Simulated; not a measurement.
LaMgO3:

```
CELL_PARAMETERS angstrom
3.94579 0.00000 0.00000
0.00000 3.94579 0.00000
0.00000 0.00000 3.94579
ATOMIC_POSITIONS crystal
La 0.00000 0.00000 0.00000
Mg 0.50000 0.50000 0.50000
O 0.00000 0.50000 0.50000
O 0.50000 0.00000 0.50000
O 0.50000 0.50000 0.00000
```

The cell comes from a database or a generator and needn't be the stable form of this composition.

Base run:

```yaml
Program: an electronic-structure code
Functional: PBEsol
Potentials_or_basis: built-in PAW
Cutoff: 420 eV
Density_cutoff: 1680 eV
k_mesh: 7 × 7 × 7
Occupations: fermi-dirac, width 0.05 eV
Spin: no spin polarisation
Hubbard_terms: La f U = 8 eV
```

Its results: band gap on the k mesh none (metal or under the smearing width); pressure -3.6 GPa.

Question: After a change of settings the same cell gave: band gap on the k mesh none (metal or under the smearing width); pressure -5.8 GPa. Which change was it?
A. functional from PBEsol to LDA; hubbard terms from La f U = 8 eV to none; hubbard projectors from ortho-atomic (the default) to none
B. hubbard terms from La f U = 8 eV to none; hubbard projectors from ortho-atomic (the default) to none
C. functional from PBEsol to r2SCAN; cutoff from 420 eV to 500 eV; density cutoff from 1680 eV to 2000 eV; hubbard terms from La f U = 8 eV to none; hubbard projectors from ortho-atomic (the default) to none
D. hubbard terms from La f U = 8 eV to La f U = 4 eV

Answer: B.

Caveats: an odd number of electrons without spin polarisation forces a metal; a magnetic or distorted state may lie lower; the PAW data sets come from PBE, with cores solved anew for the run's functional, which leaves a small shift of forces and pressure; the density of states is complete only up to the lowest level of the last band computed; the magnetic or orbital state may not be the lowest (some runs); U without spin polarisation on a metal has little footing (some runs).

Not every run made on this cell is shown here.

Cost: 12 timed runs behind this (inputs of 5 atoms) took 2.2 to 28 s of wall time each (median 3.3 s), on 2 threads of various Arm Neoverse and Intel Xeon processors. Of these: LDA band structure, 4.8 s; r2SCAN band structure, 6.4 s; PBEsol band structure with spin-orbit coupling, 28 s. Launch command: `dft run input.yaml --threads 2 --pin off --max-ram 5632MiB --backend cpu --events-out ev --progress --plain --runs-dir out`. This isn't a like-for-like benchmark. The hosts were shared, so the times are rough. The program was a development build.
